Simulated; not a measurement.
# An interface of SiNi on Si, part 4 of 4

Aim: for Si, relax bulk SiNi, strain SiNi to the base's plane, then build the interface, and read its line-up and energy.

DFT LDA, scalar-relativistic, plane waves, PAW. Earlier steps stand in the parts before.

**7. The interface cell**

16 atoms of SiNi (010) lie on 12 atoms of Si (100), repeated as a superlattice. The planes that meet are Si and SiNi at one interface, Si and SiNi at the other. The film is shifted by (0, 0) of the plane's vectors.

The stack as built. Its planes from the bottom up:

| plane | atoms per cell | height over the lowest (Å) |
| --- | --- | --- |
| 1 | Si2 | 0.00 |
| 2 | Si2 | 1.35 |
| 3 | Si2 | 2.70 |
| 4 | Si2 | 4.05 |
| 5 | Si2 | 5.40 |
| 6 | Si2 | 6.75 |
| 7 | Si2Ni2 | 9.03 |
| 8 | Si2Ni2 | 10.62 |
| 9 | Si2Ni2 | 12.21 |
| 10 | Si2Ni2 | 13.79 |

**8. The interface relaxed**

input.yaml

```yaml
crystal:
  lattice:
    - [5.4019422754, 0.0, 0.0]
    - [0.0, 5.4019422754, 0.0]
    - [0.0, 0.0, 16.0445037111]
  atoms:
    - { symbol: Si, position: [0.25, 0.25, 0.0311633198] }
    - { symbol: Si, position: [-0.25, 0.75, 0.0311633198] }
    - { symbol: Si, position: [-0.5, 0.5, 0.1153345471] }
    - { symbol: Si, position: [0.0, 0.0, 0.1153345471] }
    - { symbol: Si, position: [-0.25, 0.25, 0.1995057744] }
    - { symbol: Si, position: [-0.75, 0.75, 0.1995057744] }
    - { symbol: Si, position: [-1.0, 0.5, 0.2836770017] }
    - { symbol: Si, position: [-0.5, 0.0, 0.2836770017] }
    - { symbol: Si, position: [-0.75, 0.25, 0.367848229] }
    - { symbol: Si, position: [-1.25, 0.75, 0.367848229] }
    - { symbol: Si, position: [-1.5, 0.5, 0.4520194563] }
    - { symbol: Si, position: [-1.0, 0.0, 0.4520194563] }
    - { symbol: Si, position: [-1.0, 0.0, 0.5941241945] }
    - { symbol: Si, position: [-1.5, -0.3412140922, 0.5941241945] }
    - { symbol: Ni, position: [-1.3256267815, 0.2643150177, 0.5941241945] }
    - { symbol: Ni, position: [-0.8256267815, 0.3944708901, 0.5941241945] }
    - { symbol: Si, position: [-1.636423109, 0.1587859078, 0.6930589233] }
    - { symbol: Si, position: [-1.136423109, 0.5, 0.6930589233] }
    - { symbol: Ni, position: [-1.3107963275, -0.1055291099, 0.6930589233] }
    - { symbol: Ni, position: [-1.8107963275, -0.2356849823, 0.6930589233] }
    - { symbol: Si, position: [-1.0, 0.0, 0.791993652] }
    - { symbol: Si, position: [-1.5, -0.3412140922, 0.791993652] }
    - { symbol: Ni, position: [-1.3256267815, 0.2643150177, 0.791993652] }
    - { symbol: Ni, position: [-0.8256267815, 0.3944708901, 0.791993652] }
    - { symbol: Si, position: [-1.636423109, 0.1587859078, 0.8909283807] }
    - { symbol: Si, position: [-1.136423109, 0.5, 0.8909283807] }
    - { symbol: Ni, position: [-1.3107963275, -0.1055291099, 0.8909283807] }
    - { symbol: Ni, position: [-1.8107963275, -0.2356849823, 0.8909283807] }
basis:
  ecutwfc: 420
kpoints:
  mp_grid: { grid: [7, 7, 2] }
hamiltonian:
  xc: lda
scf:
  occupations: { method: gaussian, width: 0.1 }
output:
  forces: true
  stress: true
  eigenvalues: true
  populations: true
  write_density: true
  write_potential: true
  elf: true
  volumetric_format: npy
relax:
  adjacent_minimum: "off"
  f_tol: 0.02
  max_steps: 70
  cell: { fix: [a, b, gamma, alpha, beta], stress_tol: 0.15 }
```

Launch:

```bash
$ dft run input.yaml --threads 8 --pin off --max-ram 20480MiB --backend cpu --events-out ev --progress --plain --runs-dir out
```

The program printed:

```text
Warning: RAYON_NUM_THREADS=8 ignored (pool sized by the plan → 8); use --threads N
[... 7 set-up lines as earlier in the session ...]
Crystal: 28 atoms, lattice volume = 468.194 Å³
Basis set: ecut = 420 eV, 9121 PW (Γ)
Bands: 140, of which v1, the nominal top of the filled ones, is band 112 counted from 1 (111 counted from 0)
Symmetry: 1 space group operations
Space group: P1 (ITA 1), of the structure as read, at distance tolerance 7.8e-5 Å
k-points: 50 of 98 (time reversal used)
[... 10 set-up lines as earlier in the session ...]
SCF iter   1: F=—  HF=-58361.648119 eV  |F-HF|=—  |Δ(HF+E_count)|=         —  Δρ=1.11e-2  dr2=3.29e-1  ethr=1.77e-3  ⟨swp⟩=6.2  Hψ=28802  notcnv=0  defer=124
preconditioner: auto → Kerker (q_TF=auto, 2.413 Å⁻¹)  [metal: Δε(μ)=0.015 eV  Ē_g=6.575 eV  σ=0.100 eV  W_gap=0.08  n_scr=104 (ndim 8)  ℏωp=21.7 eV  f_vac=0.003  D(μ)=8.67/eV (n_scr^D=56)]
SCF iter   2: F=—  HF=-58361.599355 eV  |F-HF|=—  |Δ(HF+E_count)|=   4.88e-2  Δρ=3.97e-3  dr2=7.93e-2  ethr=1.47e-4  ⟨swp⟩=3.0  Hψ=13884  notcnv=0  defer=707
SCF iter   3: F=—  HF=-58361.588623 eV  |F-HF|=—  |Δ(HF+E_count)|=   1.07e-2  Δρ=1.12e-3  dr2=1.85e-2  ethr=3.54e-5  ⟨swp⟩=1.0  Hψ=6041  notcnv=0  defer=707
SCF iter   4: F=—  HF=-58361.586628 eV  |F-HF|=—  |Δ(HF+E_count)|=   1.99e-3  Δρ=5.00e-4  dr2=3.33e-3  ethr=8.25e-6  ⟨swp⟩=2.0  Hψ=7830  notcnv=0  defer=707
SCF iter   5: F=—  HF=-58361.586458 eV  |F-HF|=—  |Δ(HF+E_count)|=   1.70e-4  Δρ=3.24e-4  dr2=9.77e-4  ethr=1.49e-6  ⟨swp⟩=2.6  Hψ=9306  notcnv=0  defer=707
SCF iter   6: F=—  HF=-58361.586389 eV  |F-HF|=—  |Δ(HF+E_count)|=   6.92e-5  Δρ=1.03e-4  dr2=1.45e-4  ethr=4.36e-7  ⟨swp⟩=2.8  Hψ=8885  notcnv=0  defer=707
SCF iter   7: F=—  HF=-58361.586399 eV  |F-HF|=—  |Δ(HF+E_count)|=   9.75e-6  Δρ=6.44e-5  dr2=2.89e-5  ethr=6.49e-8  ⟨swp⟩=2.3  Hψ=9318  notcnv=0  defer=707
SCF iter   8: F=—  HF=-58361.586406 eV  |F-HF|=—  |Δ(HF+E_count)|=   7.07e-6  Δρ=2.91e-5  dr2=5.56e-6  ethr=1.29e-8  ⟨swp⟩=2.0  Hψ=9096  notcnv=0  defer=729
SCF iter   9: F=—  HF=-58361.586405 eV  |F-HF|=—  |Δ(HF+E_count)|=   2.74e-7  Δρ=1.28e-5  dr2=1.31e-6  ethr=2.48e-9  ⟨swp⟩=2.0  Hψ=8692  notcnv=0  defer=747
SCF iter  10: F=—  HF=-58361.586405 eV  |F-HF|=—  |Δ(HF+E_count)|=   1.05e-7  Δρ=4.11e-6  dr2=1.74e-7  ethr=5.86e-10  ⟨swp⟩=2.3  Hψ=8961  notcnv=0  defer=747
SCF iter  11: F=-58361.586405 eV  HF=-58361.586405 eV  |F-HF|=4.88e-8  |Δ(HF+E_count)|=   1.55e-8  Δρ=2.53e-6  dr2=5.56e-8  ethr=4.46e-11  ⟨swp⟩=15.9  Hψ=53296  notcnv=0
SCF 1 converged in 11 iterations: F = -58361.586405 eV  dr2 = 5.56e-8
relax step   1: F+E_penalty+E_count = -58361.58640532 eV  Δ(F+E_penalty+E_count) = +0.000e0 eV  max|allowed force component| = 1.281e0 eV/Å  Δτ_max = 0.0000 Å  P = -5.230 GPa  Ω = 468.194 Å³  fix = [a, b, alpha, beta, gamma]  reactions: a -7.083, b -3.612 GPa; alpha -0.031, beta -0.231, gamma -0.637 GPa/rad  (11 SCF iters, dr2 threshold 1.00e-7 eV, accepted)
[... from here on, the SCF cycles and remarks between the steps are left out, and one step in 5 is shown ...]
relax step   2: F+E_penalty+E_count = -58362.51926620 eV  Δ(F+E_penalty+E_count) = -9.329e-1 eV  max|allowed force component| = 7.247e-1 eV/Å  Δτ_max = 0.1846 Å  P = -3.662 GPa  Ω = 458.057 Å³  energy of the carried Pulay correction = +3.691e-3 eV  fix = [a, b, alpha, beta, gamma]  reactions: a -6.300, b -2.362 GPa; alpha -0.361, beta -0.074, gamma -0.828 GPa/rad  (9 SCF iters, dr2 threshold 2.80e-6 eV, accepted)
relax step   5: F+E_penalty+E_count = -58363.78641908 eV  Δ(F+E_penalty+E_count) = -2.737e-1 eV  max|allowed force component| = 4.765e-1 eV/Å  Δτ_max = 0.2000 Å  P = -2.131 GPa  Ω = 446.442 Å³  energy of the carried Pulay correction = +8.020e-3 eV  fix = [a, b, alpha, beta, gamma]  reactions: a -5.356, b -1.123 GPa; alpha -0.244, beta -0.268, gamma -0.843 GPa/rad  (8 SCF iters, dr2 threshold 2.80e-6 eV, accepted)
relax step  10: F+E_penalty+E_count = -58364.16813564 eV  Δ(F+E_penalty+E_count) = -1.441e-2 eV  max|allowed force component| = 2.745e-1 eV/Å  Δτ_max = 0.1317 Å  P = -1.870 GPa  Ω = 438.799 Å³  energy of the carried Pulay correction = +1.093e-2 eV  fix = [a, b, alpha, beta, gamma]  reactions: a -5.534, b -0.102 GPa; alpha -0.063, beta +1.016, gamma -0.704 GPa/rad  (9 SCF iters, dr2 threshold 1.49e-6 eV, accepted)
relax step  15: F+E_penalty+E_count = -58364.36343740 eV  Δ(F+E_penalty+E_count) = -1.091e-1 eV  max|allowed force component| = 3.096e-1 eV/Å  Δτ_max = 0.1937 Å  P = -2.319 GPa  Ω = 432.211 Å³  energy of the carried Pulay correction = +1.348e-2 eV  fix = [a, b, alpha, beta, gamma]  reactions: a -5.654, b -1.039 GPa; alpha +0.581, beta +0.792, gamma -0.407 GPa/rad  (9 SCF iters, dr2 threshold 2.80e-6 eV, accepted)
relax step  20: F+E_penalty+E_count = -58364.55703115 eV  Δ(F+E_penalty+E_count) = -3.204e-2 eV  max|allowed force component| = 1.040e-1 eV/Å  Δτ_max = 0.0735 Å  P = -2.391 GPa  Ω = 428.892 Å³  energy of the carried Pulay correction = +1.477e-2 eV  fix = [a, b, alpha, beta, gamma]  reactions: a -5.354, b -1.934 GPa; alpha -0.334, beta +0.879, gamma +0.142 GPa/rad  (13 SCF iters, accepted)
relax step  25: F+E_penalty+E_count = -58364.64076270 eV  Δ(F+E_penalty+E_count) = -1.541e-2 eV  max|allowed force component| = 7.816e-2 eV/Å  Δτ_max = 0.0822 Å  P = -3.020 GPa  Ω = 430.695 Å³  energy of the carried Pulay correction = +1.407e-2 eV  fix = [a, b, alpha, beta, gamma]  reactions: a -6.080, b -3.012 GPa; alpha -0.164, beta +1.752, gamma +0.937 GPa/rad  (8 SCF iters, dr2 threshold 7.41e-7 eV, accepted)
relax step  30: F+E_penalty+E_count = -58364.63915498 eV  Δ(F+E_penalty+E_count) = +7.663e-3 eV  max|allowed force component| = 1.253e-2 eV/Å  Δτ_max = 0.0000 Å  P = -3.183 GPa  Ω = 431.511 Å³  fix = [a, b, alpha, beta, gamma]  reactions: a -6.272, b -3.234 GPa; alpha -0.117, beta +1.735, gamma +0.958 GPa/rad  stress off target by 4.28e-2 GPa on what of the cell is left free  SCF on the basis re-selected at this cell (its energy is not comparable with the rows above)  (6 SCF iters)
[... 1 line left out ...]
SCF converged after 6 iterations
Free energy (F): -58364.639155 eV
Harris-Foulkes:  -58364.639155 eV  (|F-HF|=6.55e-10)
Internal energy: -58364.590998 eV  (E = F + TS)
E sigma→0 (E₀):  -58364.615077 eV
Entropy (-TS):   -0.048157 eV (-1.720 meV/atom)
Fermi energy:    9.872124 eV
--- Per-component energies (eV) ---
  E_band       = -3187.116800
  E_kinetic    = 3119.833655
  E_local      = -84649.046695  (includes V_loc(G=0)·N_el)
  E_nonlocal   = 5636.409962
  E_hartree    = 39409.156325
  E_xc         = -1793.736103
  E_vxc        = -1845.952839  (∫ρ·V_xc dr)
  E_paw        = -22227.856779  (= ΣΔE_a)
  E_vpaw       = -4266.680537  (= ΣTr[D̂ρ^β])
  E_aug_tail   = 0.003687  (compensation charges beyond the density's cutoff)
  E_ewald      = 2135.485371
  E_core_change = 5.159578  (= ΣΔE_core)
  E_smearing   = -0.048157  (= −TS)
  E_closure    = -0.000000  (closes the sum)
  Σ components = -58364.639155   (vs F -58364.639155, Δ=0.00e0)
--- Forces (eV/Å), atoms counted from 1 ---
  atom   1  Si    -0.00007717    -0.00051120    -0.00179924
  atom   2  Si     0.00111314     0.00392085    -0.00157181
  atom   3  Si    -0.00310741     0.00111207    -0.00290496
  atom   4  Si     0.00245154    -0.00312388    -0.00438497
  atom   5  Si    -0.00072937     0.00136989    -0.00223298
  atom   6  Si     0.00036691    -0.00049849    -0.00159627
  atom   7  Si     0.00263862     0.00240573    -0.00355357
  atom   8  Si    -0.00324071    -0.00358723    -0.00198641
  atom   9  Si    -0.00010050    -0.00050381     0.00655508
  atom  10  Si    -0.00041004     0.00121168     0.00554123
  atom  11  Si     0.00005978    -0.00090314     0.00307211
  atom  12  Si     0.00272940    -0.00317121    -0.00001432
  atom  13  Si     0.00045670     0.01242097    -0.00004232
  atom  14  Si    -0.00434880    -0.00606148     0.00404408
  atom  15  Ni     0.00549714     0.00673288    -0.00068637
  atom  16  Ni    -0.00181233    -0.00330251    -0.00104494
  atom  17  Si     0.00006154    -0.00440929    -0.00500942
  atom  18  Si    -0.00256088    -0.00089761    -0.00666733
  atom  19  Ni    -0.00954537    -0.00138832    -0.00158760
  atom  20  Ni     0.00774317    -0.00298793     0.00235645
  atom  21  Si     0.00819075    -0.00831920     0.00687710
  atom  22  Si     0.00771756     0.01252949     0.00312791
  atom  23  Ni    -0.00590214    -0.00207888    -0.00073322
  atom  24  Ni    -0.00418984     0.00094289     0.00125957
  atom  25  Si     0.00336786    -0.00411019    -0.00010842
  atom  26  Si    -0.00127992     0.00205365     0.00838354
  atom  27  Ni    -0.00328593    -0.00012161    -0.00274337
  atom  28  Ni    -0.00181125     0.00129600    -0.00263380
  max |Σ_I F_I| component: 8.43e-5 eV/Å
--- Stress (GPa, compression-positive) ---
       -6.272018      -0.957668      -1.734807
       -0.957668      -3.234341       0.117086
       -1.734807       0.117086      -0.042811
  P = ⅓ Tr σ = -3.1831 GPa (-31.831 kbar)
--- Band table (eV; the first three rows and the last of 50) ---
[... 4 lines left out ...]
--- Relaxed structure (29 steps of the walk, 24 accepted, 1 SCFs on fresh bases) ---
  F+E_penalty+E_count = -58364.63915498 eV   max|allowed force component| = 1.253e-2 eV/Å   (the final SCF, on the basis selected at the relaxed cell)
  cell:  # Å, volume = 431.5112 Å³
    - [5.4019422754, 9.101943003215198e-112, 1.9658834451078933e-112]
    - [9.101943003215198e-112, 5.4019422754, -1.083853217999422e-111]
    - [5.838941370081202e-112, -3.219191559612089e-111, 14.787412378510703]
  atoms:
    - { symbol: Si, position: [0.10516855858647171, 0.16676492220872177, 0.0017643958851698185] }
    - { symbol: Si, position: [-0.4616684530785766, 0.6308476683548173, 0.002445890550450518] }
    - { symbol: Si, position: [-0.6595917085557486, 0.3849754372642309, 0.11116679590282355] }
    - { symbol: Si, position: [-0.1806378649834788, -0.09885126044750184, 0.09048814211706475] }
    - { symbol: Si, position: [-0.3961845568500443, 0.14308130018783344, 0.1978376354719131] }
    - { symbol: Si, position: [-0.9198120774001411, 0.6592668177070378, 0.18270100280583473] }
    - { symbol: Si, position: [-1.1346223010661223, 0.40738763102054604, 0.2835417662224558] }
    - { symbol: Si, position: [-0.6657529438144622, -0.11551637032223862, 0.2800032060428031] }
    - { symbol: Si, position: [-0.8826238535083293, 0.14999638121695213, 0.37671283043347936] }
    - { symbol: Si, position: [-1.3966242680714331, 0.6543446733073807, 0.36994646528066466] }
    - { symbol: Si, position: [-1.5441986595718977, 0.3290086057539866, 0.46269033223282596] }
    - { symbol: Si, position: [-1.2353883894231874, -0.004328028433265437, 0.4617727759067382] }
    - { symbol: Si, position: [-0.9016029329961434, 0.09229977442734234, 0.58564567212779] }
    - { symbol: Si, position: [-1.3797287346101914, -0.2613043674071303, 0.584456448574596] }
    - { symbol: Ni, position: [-1.239183071514866, 0.3338314312518977, 0.5856817229476128] }
    - { symbol: Ni, position: [-0.7046135052241956, 0.4652427662066067, 0.5939629827818799] }
    - { symbol: Si, position: [-1.5133102282262074, 0.22547716044576224, 0.6949772551615825] }
    - { symbol: Si, position: [-1.0285514606412207, 0.5814708104269034, 0.6827159358608169] }
    - { symbol: Ni, position: [-1.1924985784569815, -0.03379139590808919, 0.698362819657468] }
    - { symbol: Ni, position: [-1.6976990813092532, -0.15065655441785455, 0.6836595660883823] }
    - { symbol: Si, position: [-0.8839619513002503, 0.07283177605721998, 0.7995281003515327] }
    - { symbol: Si, position: [-1.386118347632909, -0.262404722868001, 0.8059492852168489] }
    - { symbol: Ni, position: [-1.1995650332556553, 0.34345455966785693, 0.7946238443767158] }
    - { symbol: Ni, position: [-0.7153502035217599, 0.47905743061967127, 0.7907664905020227] }
    - { symbol: Si, position: [-1.4888557793908597, 0.25149065962748285, 0.9048753984348262] }
    - { symbol: Si, position: [-0.9873266818186192, 0.5383830808392556, 0.9137593909277191] }
    - { symbol: Ni, position: [-1.1992868472734357, -0.07693595811622354, 0.928795178165142] }
    - { symbol: Ni, position: [-1.701795917090505, -0.1351369662712012, 0.9106859285728425] }
--- Löwdin populations: 28 sites ---
  site symbol       q [e]
     0     Si      4.0707
     1     Si      4.1133
     2     Si      3.9050
     3     Si      3.9855
     4     Si      3.9619
     5     Si      3.9582
     6     Si      3.9440
     7     Si      3.9528
     8     Si      3.9125
     9     Si      3.9418
    10     Si      4.0859
    11     Si      4.0396
    12     Si      4.1098
    13     Si      4.1307
    14     Ni     17.5184
    15     Ni     17.5401
    16     Si      4.2392
    17     Si      4.2466
    18     Ni     17.5373
    19     Ni     17.5376
    20     Si      4.2194
    21     Si      4.1950
    22     Ni     17.5367
    23     Ni     17.5223
    24     Si      4.1374
    25     Si      4.1652
    26     Ni     17.4810
    27     Ni     17.5007
  spilling = 0.011211 (of n_electrons = 224.000000)
```

Wall time 41 min (8 threads of Intel Xeon Platinum 8259CL at 2.50GHz (Skylake/Cascade Lake), shared host); peak memory 4.5 GiB.

Relaxation path:

| step | energy from step 1 (eV/cell) | largest force component (eV/Å) | pressure (GPa) | volume (Å³) |
| --- | --- | --- | --- | --- |
| 1 | 0.0000 | 1.2808 | -5.23 | 468.19 |
| 2 | -0.9329 | 0.7247 | -3.66 | 458.06 |
| 3 | -1.5725 | 0.6989 | -2.02 | 449.83 |
| 4 | -1.9263 | 0.5434 | -2.03 | 448.00 |
| 5 | -2.2000 | 0.4765 | -2.13 | 446.44 |
| 6 | -2.4069 | 0.1616 | -2.15 | 444.40 |
| 7 | -2.4801 | 0.1659 | -1.63 | 442.68 |
| 8 | -2.5032 | 0.3218 | -1.70 | 442.31 |
| 9 | -2.5673 | 0.1542 | -1.80 | 440.31 |
| 10 | -2.5817 | 0.2745 | -1.87 | 438.80 |
| 11 | -2.5452 | 0.3940 | -1.82 | 439.02 |
| 12 | -2.6221 | 0.0926 | -1.91 | 437.84 |
| 13 | -2.6355 | 0.0659 | -1.91 | 437.45 |
| 14 | -2.6680 | 0.2835 | -2.26 | 435.63 |
| 15 | -2.7770 | 0.3096 | -2.32 | 432.21 |
| 16 | -2.7670 | 0.6888 | -2.14 | 428.73 |
| 17 | -2.8808 | 0.1935 | -2.38 | 430.35 |
| 18 | -2.9386 | 0.1588 | -2.38 | 429.15 |
| 19 | -2.8771 | 0.5140 | -2.37 | 427.74 |
| 20 | -2.9706 | 0.1040 | -2.39 | 428.89 |
| 21 | -2.9921 | 0.1130 | -2.56 | 429.12 |
| 22 | -3.0156 | 0.1044 | -2.65 | 429.26 |
| 23 | -3.0066 | 0.4062 | -2.73 | 429.92 |
| 24 | -3.0389 | 0.1089 | -2.70 | 429.54 |
| 25 | -3.0544 | 0.0782 | -3.02 | 430.70 |
| 26 | -3.0496 | 0.1468 | -3.28 | 432.52 |
| 27 | -3.0596 | 0.0411 | -3.11 | 431.26 |
| 28 | -3.0595 | 0.0463 | -3.16 | 431.59 |
| 29 | -3.0604 | 0.0126 | -3.16 | 431.51 |
| 30 | -3.0527 | 0.0125 | -3.18 | 431.51 |

Step 1 is the start. Step 30 repeats the geometry before it on a plane-wave basis chosen anew for that cell, so its energy need not be comparable with the rows above. Steps 11, 16, 19, 23, 26 were tried and not accepted.

|  | before | after | change |
| --- | --- | --- | --- |
| a (Å) | 5.402 | 5.402 | 0.0 % |
| b (Å) | 5.402 | 5.402 | 0.0 % |
| c (Å) | 16.045 | 14.787 | -7.8 % |
| volume (Å³/atom) | 16.72 | 15.41 | -7.8 % |
| shortest distance (Å) | 2.266 | 2.221 | -2.0 % |
| space group (0.01 Å) | P1 | P1 | same |

Plane-averaged electrostatic potential energy of an electron across the stack, counted from the Fermi level:

(z (Å), V (eV)): (0.00, -6.51), (0.30, -5.39), (0.59, -3.37), (0.89, -2.97), (1.18, -4.66), (1.48, -5.73), (1.77, -5.18), (2.07, -4.16), (2.37, -4.72), (2.66, -5.94), (2.96, -5.88), (3.25, -4.44), (3.55, -3.82), (3.84, -5.26), (4.14, -6.24), (4.44, -5.51), (4.73, -3.88), (5.03, -4.21), (5.32, -5.85), (5.62, -6.21), (5.91, -4.99), (6.21, -4.09), (6.51, -5.28), (6.80, -6.01), (7.10, -4.79), (7.39, -2.13), (7.69, -0.70), (7.99, -3.47), (8.28, -9.79), (8.58, -14.28), (8.87, -13.94), (9.17, -9.65), (9.46, -6.80), (9.76, -10.16), (10.06, -14.10), (10.35, -14.01), (10.65, -9.78), (10.94, -5.80), (11.24, -7.97), (11.53, -12.94), (11.83, -14.68), (12.13, -11.57), (12.42, -6.04), (12.72, -4.09), (13.01, -8.19), (13.31, -13.14), (13.60, -14.57), (13.90, -11.63), (14.20, -7.67), (14.49, -6.57)

Per atom:

| atom | Löwdin electrons |
| --- | --- |
| Si1 | 4.07 |
| Si2 | 4.11 |
| Si3 | 3.91 |
| Si4 | 3.99 |
| Si5 | 3.96 |
| Si6 | 3.96 |
| Si7 | 3.94 |
| Si8 | 3.95 |
| Si9 | 3.91 |
| Si10 | 3.94 |
| Si11 | 4.09 |
| Si12 | 4.04 |
| Si13 | 4.11 |
| Si14 | 4.13 |
| Ni15 | 17.52 |
| Ni16 | 17.54 |
| Si17 | 4.24 |
| Si18 | 4.25 |
| Ni19 | 17.54 |
| Ni20 | 17.54 |
| Si21 | 4.22 |
| Si22 | 4.20 |
| Ni23 | 17.54 |
| Ni24 | 17.52 |
| Si25 | 4.14 |
| Si26 | 4.17 |
| Ni27 | 17.48 |
| Ni28 | 17.50 |

The Löwdin counts miss 2.51 of the 224 electrons, which the atomic orbitals do not span, so they are no charges.

Density in a lattice plane of the grid's cell (edges 5.40 and 14.79 Å, at 0.800 of the third edge), which holds Si and Ni.

Ten even steps from ' ' (0.03 e/Å³) to '@' (37.96 e/Å³):
```
..            --
..            ::
                
    ..@@        
                
@@            ::
                
    ..==        
      ..        
                
                
                
                
                
                
                
                
                
                
                
```
Columns run along the first of these edges and rows up along the second, over one cell in 8 and 20 even steps from the bottom left corner. Atoms in the plane (fractional): Si at (0.90, 0.09), Ni at (0.97, 0.70), Ni at (0.34, 0.79), Ni at (0.92, 0.93).

ELF in the same plane.

Ten even steps from ' ' (0.03) to '@' (0.90):
```
--::....==++::==
--::----==++::--
..::..::--++++--
::::--**::++++++
::::..::--++++::
**..::--++++==--
::::..::**##**::
::::--==::##**==
==--::--::++****
==**--......++%%
--++--    ..++++
##**....==**##%%
::..--**@@@@++--
  ::**--%%%%::  
::##@@**++++    
**##%%**==--::::
@@%%--    --****
++**..    --##--
##++    ..==##**
::--....::==--::
```
Columns run along the first of these edges and rows up along the second, over one cell in 8 and 20 even steps from the bottom left corner. Atoms in the plane (fractional): Si at (0.90, 0.09), Ni at (0.97, 0.70), Ni at (0.34, 0.79), Ni at (0.92, 0.93).

Both are smooth fields of the valence electrons: close to the nuclei they are not physical.

Maxima of ELF outside the ion cores: 0.95 on the Si–Si line, 1.0 Å from Si; 0.84 beside Si, off the lines to its neighbours, 0.9 Å from Si; 0.80 on the Si–Ni line, 0.9 Å from Si.

The plane's vectors are held, so a pressure remains.

**9. What the interface gives**

| quantity | value |
| --- | --- |
| distance across the interface (one of the two) | 1.80 Å |
| slope of the mean potential in base and film | -0.097, +0.056 eV/Å |
| excess energy, both interfaces | 2.63 J/m² |

**10. What came out**

What follows sums up all 4 parts.

| quantity | value |
| --- | --- |
| strain of the film in the plane (xx, yy) | +7.1 %, -1.4 % |
| strain energy of the film | 25 meV/atom |
| excess energy, both interfaces (shift (0, 0)) | 2.63 J/m² |

**Reading.** One of the two crystals has no gap at this level and strain. The mean potential slopes too steeply across these thin layers for an offset or barrier to be read. Against the base's bulk and the strained film's bulk the cell costs 2.63 J/m² for its two interfaces. Spin polarisation is off in the runs that give these values; a magnetic solution could lie lower.
